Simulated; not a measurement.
# C3H13BOSi: trial inputs and their diagnosis

3 inputs were typed for C3H13BOSi. Each is run as it stands; the log then has to tell whether the result can be used.

Computed with an electronic-structure code, Gaussian basis. Level: the settings change from run to run.

1 further run of the same task is left out (it didn't finish). Runs told in other sessions of the task aren't counted.

## (1) The relaxed structure

The structure was relaxed beforehand with PBE0-D4 in a triple-zeta def2 set.

19 atoms, charge 0, spin multiplicity 1.

Atoms are counted from 1 here; the program's logs count them from 0.

Bond lengths: C1–B2 1.578 Å, C1–H7 1.094 Å, C1–H8 1.099 Å, C1–H9 1.093 Å, B2–C3 1.579 Å, B2–C4 1.574 Å, C3–H10 1.094 Å, C3–H11 1.099 Å, C3–H12 1.095 Å, C4–H13 1.092 Å, C4–H14 1.099 Å, C4–H15 1.093 Å, O5–Si6 1.657 Å, O5–H16 0.959 Å, Si6–H17 1.486 Å, Si6–H18 1.479 Å, Si6–H19 1.487 Å. Angles: B2–C1–H7 114.2°, B2–C1–H8 106.9°, B2–C1–H9 114.2°, H7–C1–H8 105.8°, H7–C1–H9 109.0°, H8–C1–H9 106.0°, C1–B2–C3 118.9°, C1–B2–C4 119.3°, C3–B2–C4 119.3°, B2–C3–H10 113.7°, B2–C3–H11 107.4°, B2–C3–H12 114.3°, H10–C3–H11 105.9°, H10–C3–H12 109.3°, H11–C3–H12 105.8°, B2–C4–H13 113.7°, B2–C4–H14 107.5°, B2–C4–H15 113.6° and more.

Geometry (Å):

```
C    -0.55851   -1.48072    0.49200
B     0.37176   -0.67134   -0.49263
C     1.93371   -0.69271   -0.25958
C    -0.19208   -0.22150   -1.89208
O     0.12115    1.44502    0.54422
Si   -1.27025    1.88487    1.33024
H    -1.61313   -1.19331    0.45112
H    -0.52178   -2.53273    0.17480
H    -0.22693   -1.46764    1.53389
H     2.46047    0.13683   -0.74000
H     2.32261   -1.60711   -0.72874
H     2.23120   -0.74832    0.79241
H     0.39610    0.56506   -2.37055
H    -0.15279   -1.09338   -2.56057
H    -1.23937    0.09073   -1.86190
H     0.95560    1.53554    1.00764
H    -1.44492    1.12076    2.59272
H    -2.37171    1.58988    0.38870
H    -1.24313    3.33578    1.65468
```

## (2) Attempt 1

Input file in.yaml:

```yaml
crystal:
  periodic: [true, true, true]
  atoms:
    - {symbol: C, position_ang: [-0.522037, -1.610407, 0.348272]}
    - {symbol: B, position_ang: [0.432670, -0.810413, -0.583890]}
    - {symbol: C, position_ang: [1.945491, -0.678691, -0.299360]}
    - {symbol: C, position_ang: [-0.106884, -0.146454, -1.916562]}
    - {symbol: O, position_ang: [0.110288, 1.338092, 0.645007]}
    - {symbol: Si, position_ang: [-1.291243, 1.722986, 1.345454]}
    - {symbol: H, position_ang: [-1.729619, -1.050536, 0.450529]}
    - {symbol: H, position_ang: [-0.553048, -2.568886, 0.151925]}
    - {symbol: H, position_ang: [-0.084236, -1.487552, 1.588432]}
    - {symbol: H, position_ang: [2.491542, 0.166664, -0.959421]}
    - {symbol: H, position_ang: [2.367720, -1.589503, -0.755748]}
    - {symbol: H, position_ang: [2.146461, -0.892811, 0.702161]}
    - {symbol: H, position_ang: [0.482645, 0.517442, -2.329881]}
    - {symbol: H, position_ang: [-0.158444, -1.097923, -2.659715]}
    - {symbol: H, position_ang: [-1.261952, 0.110672, -1.890169]}
    - {symbol: H, position_ang: [0.893718, 1.429499, 1.051003]}
    - {symbol: H, position_ang: [-1.428040, 1.053930, 2.503549]}
    - {symbol: H, position_ang: [-2.260083, 1.702812, 0.413462]}
    - {symbol: H, position_ang: [-1.207157, 3.330984, 1.695527]}
basis:
  gaussian: {orbitals: cc-pVTZ}
hamiltonian: {xc: {name: wB97X}}
```

The run is started by

```sh
$ dft run in.yaml --threads 4 --pin off --events-out ev --progress --plain --max-ram 11315MiB
```

What it wrote:

```text
Error: YAML parse error: error: line 2 column 3: crystal: missing field `lattice` (a structure is typed as `lattice` and `atoms`, a molecule's as `atoms` in Å alone, or read from a run's directory, `checkpoint`)
 --> <input>:2:3
  |
1 | crystal:
2 |   periodic: [true, true, true]
  |   ^ crystal: missing field `lattice` (a structure is typed as `lattice` and `atoms`, a molecule's as `atoms` in Å alone, or read from a run's directory, `checkpoint`)
3 |   atoms:
4 |     - {symbol: C, position_ang: [-0.522037, -1.610407, 0.348272]}
  |
```

It took 0.05 s on 4 threads of Arm Neoverse V1, shared host.

What is wrong: The program refused the input. The molecule is marked periodic without a cell. Its coordinates are also moved off the relaxed structure (shortest distance 0.89 Å, against 0.96 Å), and have to be restored too. To mend it, set periodic to false, or give a lattice.

## (3) Attempt 2

Input file in.yaml:

```yaml
crystal:
  periodic: [false, false, false]
  atoms:
    - {symbol: C, position_ang: [-0.558515, -1.480722, 0.492000]}
    - {symbol: B, position_ang: [0.371763, -0.671344, -0.492628]}
    - {symbol: C, position_ang: [1.933713, -0.692715, -0.259580]}
    - {symbol: C, position_ang: [-0.192078, -0.221499, -1.892076]}
    - {symbol: O, position_ang: [0.121148, 1.445016, 0.544225]}
    - {symbol: Si, position_ang: [-1.270252, 1.884867, 1.330242]}
    - {symbol: H, position_ang: [-1.613128, -1.193315, 0.451125]}
    - {symbol: H, position_ang: [-0.521776, -2.532726, 0.174805]}
    - {symbol: H, position_ang: [-0.226932, -1.467636, 1.533886]}
    - {symbol: H, position_ang: [2.460469, 0.136834, -0.740000]}
    - {symbol: H, position_ang: [2.322606, -1.607108, -0.728742]}
    - {symbol: H, position_ang: [2.231201, -0.748317, 0.792415]}
    - {symbol: H, position_ang: [0.396096, 0.565058, -2.370546]}
    - {symbol: H, position_ang: [-0.152791, -1.093383, -2.560572]}
    - {symbol: H, position_ang: [-1.239371, 0.090726, -1.861901]}
    - {symbol: H, position_ang: [0.955599, 1.535544, 1.007641]}
    - {symbol: H, position_ang: [-1.444916, 1.120760, 2.592719]}
    - {symbol: H, position_ang: [-2.371711, 1.589879, 0.388702]}
    - {symbol: H, position_ang: [-1.243126, 3.335782, 1.654683]}
basis:
  gaussian: {orbitals: def2-SVP, nuclear_model: gaussian}
total_charge: 4
hamiltonian: {xc: {name: BLYP}, dispersion: d4}
accuracy: high
output: {forces: true}
```

Same command.

What it wrote, shortened:

```text
Functional definition: BLYP
  name "BLYP"
  cite "Becke, Phys. Rev. A 38, 3098 (1988) doi:10.1103/PhysRevA.38.3098"
  cite "Lee, Yang & Parr, Phys. Rev. B 37, 785 (1988) doi:10.1103/PhysRevB.37.785"
[...]
3800 factors; integrals over basis functions are off by at most 2.5e-8 eV
[...]
mean field -13844.62149336 eV, -508.7804556594 hartree, gradient 1.6e-8 eV, S^2 0.000000; 12 other end points of the search recorded, 0 dependent functions left out
[...]
reference -13844.62155987 eV, -508.7804581036 hartree; 27, 27 occupied and 126, 126 virtual orbitals, 3800 factors
Total energy: -13845.21142395 eV, -508.8021352088 hartree
Atom 0 at    -0.558515    -1.480722     0.492000 Å, force     0.240809    -0.672330     0.733900 eV/Å
Atom 1 at     0.371763    -0.671344    -0.492628 Å, force    -1.698150    -1.506503     0.033744 eV/Å
[...]
Atom 9 at     2.460469     0.136834    -0.740000 Å, force     0.589066     1.290094    -0.708453 eV/Å
Atom 10 at     2.322606    -1.607108    -0.728742 Å, force    -0.276863    -1.285588    -1.164758 eV/Å
Atom 11 at     2.231201    -0.748317     0.792415 Å, force    -0.340353     0.368705     1.657510 eV/Å
Atom 12 at     0.396096     0.565058    -2.370546 Å, force     0.517537     1.327896    -0.980617 eV/Å
Atom 13 at    -0.152791    -1.093383    -2.560572 Å, force     0.939205    -1.623669    -0.363264 eV/Å
Atom 14 at    -1.239371     0.090726    -1.861901 Å, force    -1.444096     1.199064     0.887379 eV/Å
Atom 15 at     0.955599     1.535544     1.007641 Å, force     2.222289     0.703744     0.834005 eV/Å
Atom 16 at    -1.444916     1.120760     2.592719 Å, force    -0.055244    -0.766841     1.894595 eV/Å
Atom 17 at    -2.371711     1.589879     0.388702 Å, force    -1.201940    -0.265763    -0.943308 eV/Å
Atom 18 at    -1.243126     3.335782     1.654683 Å, force     0.095347     2.417517     0.738128 eV/Å
Dipole moment:    -0.100227    -0.108238     0.220065 e Å
```

Run time: 34 s. Hardware: 4 threads of Arm Neoverse V1, shared host.

**Diagnosis.** It ended without an error, which proves nothing about the input. The charge is far from anything that the molecule holds. It asks for charge +4; the species has 0. Its energy belongs to another ion. To mend it, type the charge that the molecule really has.

## (4) Attempt 3

Input file in.yaml:

```yaml
crystal:
  periodic: [false, false, false]
  atoms:
    - {symbol: C, position_ang: [-0.558515, -1.480722, 0.492000]}
    - {symbol: B, position_ang: [0.371763, -0.671344, -0.492628]}
    - {symbol: C, position_ang: [1.933713, -0.692715, -0.259580]}
    - {symbol: C, position_ang: [-0.192078, -0.221499, -1.892076]}
    - {symbol: O, position_ang: [0.121148, 1.445016, 0.544225]}
    - {symbol: Si, position_ang: [-1.270252, 1.884867, 1.330242]}
    - {symbol: H, position_ang: [-1.613128, -1.193315, 0.451125]}
    - {symbol: H, position_ang: [-0.521776, -2.532726, 0.174805]}
    - {symbol: H, position_ang: [-0.226932, -1.467636, 1.533886]}
    - {symbol: H, position_ang: [2.460469, 0.136834, -0.740000]}
    - {symbol: H, position_ang: [2.322606, -1.607108, -0.728742]}
    - {symbol: H, position_ang: [2.231201, -0.748317, 0.792415]}
    - {symbol: H, position_ang: [0.396096, 0.565058, -2.370546]}
    - {symbol: H, position_ang: [-0.152791, -1.093383, -2.560572]}
    - {symbol: H, position_ang: [-1.239371, 0.090726, -1.861901]}
    - {symbol: H, position_ang: [0.955599, 1.535544, 1.007641]}
    - {symbol: H, position_ang: [-1.444916, 1.120760, 2.592719]}
    - {symbol: H, position_ang: [-2.371711, 1.589879, 0.388702]}
    - {symbol: H, position_ang: [-1.243126, 3.335782, 1.654683]}
basis:
  gaussian: {orbitals: cc-pVTZ}
hamiltonian: {xc: {name: B2PLYP}, dispersion: d2}
```

Launched as before.

What it wrote:

```text
Error: YAML parse error: error: line 25 column 47: hamiltonian.dispersion: `d2` is not `none`, `rvv10`, `d3bj`, `d3bjatm`, `d4` or a map `{method: …, s8: …, a1: …, a2_bohr: …}` (numbers without units, a2 in bohr) or `{method: …, functional: …}`
  --> <input>:25:47
   |
23 | basis:
24 |   gaussian: {orbitals: cc-pVTZ}
25 | hamiltonian: {xc: {name: B2PLYP}, dispersion: d2}
   |                                               ^ hamiltonian.dispersion: `d2` is not `none`, `rvv10`, `d3bj`, `d3bjatm`, `d4` or a map `{method: …, s8: …, a1: …, a2_bohr: …}` (numbers without units, a2 in bohr) or `{method: …, functional: …}`
```

It took 0.05 s on 4 threads of Arm Neoverse V1, shared host.

Diagnosis: The program refused the input. d2 isn't among the dispersion terms that the program offers. To mend it, name d3bj, d3bjatm, d4 or rvv10, or leave the key out.

## (5) Summary

```
attempt           level      ended                                                        cause    time
      1   wB97X/cc-pVTZ    refused               the molecule is marked periodic without a cell  0.05 s
      2   BLYP/def2-SVP  converged      the charge is far from anything that the molecule holds    34 s
      3  B2PLYP/cc-pVTZ    refused  d2 isn't among the dispersion terms that the program offers  0.05 s
```

2 refused, 1 converged. A refusal costs next to no computing time. The dangerous case is the input that converges on a wrong geometry, charge, spin, basis or grid: often only a look at the input shows it.
